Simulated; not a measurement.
This script for a reaction energy of K2SrCl4 from KCl and SrCl2 with the program through its Python package holds a mistake.

`reaction_k2srcl4.py`:
```python
"""Reaction energy of K2SrCl4 from KCl and SrCl2, at the given cells."""

from collections import Counter
import warnings

import dft as az
import numpy as np

K_SPACING = 0.3
OCCUPATIONS = "fixed"

PHASES = {
    "K2SrCl4 R-3m": (
        [(2.664875, 1.538566, 8.980052), (-2.664875, 1.538566, 8.980052), (0.0, -3.077133, 8.980052)],
        [
            ("K", (0.770129, 0.770129, 0.770129)),
            ("K", (0.229871, 0.229871, 0.229871)),
            ("Sr", (0.0, 0.0, 0.0)),
            ("Cl", (0.890338, 0.890338, 0.890338)),
            ("Cl", (0.109662, 0.109662, 0.109662)),
            ("Cl", (0.640395, 0.640395, 0.640395)),
            ("Cl", (0.359605, 0.359605, 0.359605)),
        ],
    ),
    "KCl Fm-3m": (
        [(0.0, 3.14647, 3.14647), (3.14647, 0.0, 3.14647), (3.14647, 3.14647, 0.0)],
        [
            ("K", (0.0, 0.0, 0.0)),
            ("Cl", (0.5, 0.5, 0.5)),
        ],
    ),
    "SrCl2 Fm-3m": (
        [(0.0, 3.48835, 3.48835), (3.48835, 0.0, 3.48835), (3.48835, 3.48835, 0.0)],
        [
            ("Sr", (0.0, 0.0, 0.0)),
            ("Cl", (0.25, 0.25, 0.25)),
            ("Cl", (0.75, 0.75, 0.75)),
        ],
    ),
}


def build(vectors, sites):
    crystal = az.Crystal(lattice=az.Lattice.of(vectors))
    for symbol, position in sites:
        crystal = crystal.atom(symbol, position)
    return crystal


def compute(name, crystal):
    calc = (
        crystal.calculation()
        .functional(az.Functional.LDA)
        .basis(17 * az.Ha)
        .kpoints(spacing=K_SPACING)
        .occupations(OCCUPATIONS)
        .stress()
    )
    return calc.run(cores=2)


def counts(outcome):
    return Counter(site.symbol for site in outcome.lattice.sites)


def volume_per_atom(outcome):
    return abs(np.linalg.det(outcome.lattice.cell_ang)) / len(outcome.lattice.sites)

warnings.simplefilter("ignore", az.DeckWarning)

phases = {name: build(*cell) for name, cell in PHASES.items()}

done = {name: compute(name, crystal) for name, crystal in phases.items()}

# cells of each reactant that make one cell of the product
elements = sorted(counts(done["K2SrCl4 R-3m"]))
matrix = np.array([[counts(done[name])[e] for name in ("KCl Fm-3m", "SrCl2 Fm-3m")] for e in elements], float)
x = np.linalg.lstsq(matrix, [counts(done["K2SrCl4 R-3m"])[e] for e in elements], rcond=None)[0]
energy = done["K2SrCl4 R-3m"].report["energy_sigma0_ev"] - sum(k * done[name].report["energy_sigma0_ev"] for k, name in zip(x, ("KCl Fm-3m", "SrCl2 Fm-3m")))
n = len(done["K2SrCl4 R-3m"].lattice.sites)
before = sum(k * len(done[name].lattice.sites) * volume_per_atom(done[name]) for k, name in zip(x, ("KCl Fm-3m", "SrCl2 Fm-3m"))) / n
print(f"{x[0]:.3f} cells of KCl Fm-3m + {x[1]:.3f} cells of SrCl2 Fm-3m -> 1 cell of K2SrCl4 R-3m")
print(f"reaction energy {1000 * energy / n:+.1f} meV/atom ({96.4853 * energy / n:+.2f} kJ per mole of atoms)")
print(f"volume per atom {before:.3f} -> {volume_per_atom(done['K2SrCl4 R-3m']):.3f} A^3")
```

```console
$ python reaction_k2srcl4.py
Traceback (most recent call last):
  File "reaction_k2srcl4.py", line 73, in <module>
    done = {name: compute(name, crystal) for name, crystal in phases.items()}
                  ~~~~~~~^^^^^^^^^^^^^^^
  File "reaction_k2srcl4.py", line 59, in compute
    return calc.run(cores=2)
           ~~~~~~~~^^^^^^^^^
TypeError: Calculation.run() got an unexpected keyword argument 'cores'
```

Find the fault and give the corrected script.

The fault: run() has no such keyword. Mended:

```diff
--- before
+++ after
@@ -58,3 +58,3 @@
     )
-    return calc.run(cores=2)
+    return calc.run()
```

With that change:

`python reaction_k2srcl4.py` gives:
```text
2.000 cells of KCl Fm-3m + 1.000 cells of SrCl2 Fm-3m -> 1 cell of K2SrCl4 R-3m
reaction energy +80.8 meV/atom (+7.79 kJ per mole of atoms)
volume per atom 29.929 -> 31.559 A^3
```

The cells come from databases of deposited and of computed structures, and not all need be stable phases. The reactants and the product are the structures named, not necessarily the lowest of each compound, so sign and change of volume hang on that choice. A semilocal functional's error on such energies is often 0.05 to 0.1 eV an atom, and 0.1 to 0.3 eV against gases such as O2 or F2. Hardware and time: 10 s on 1 thread of Arm Neoverse V1, on a shared host, peak memory 0.53 GiB.
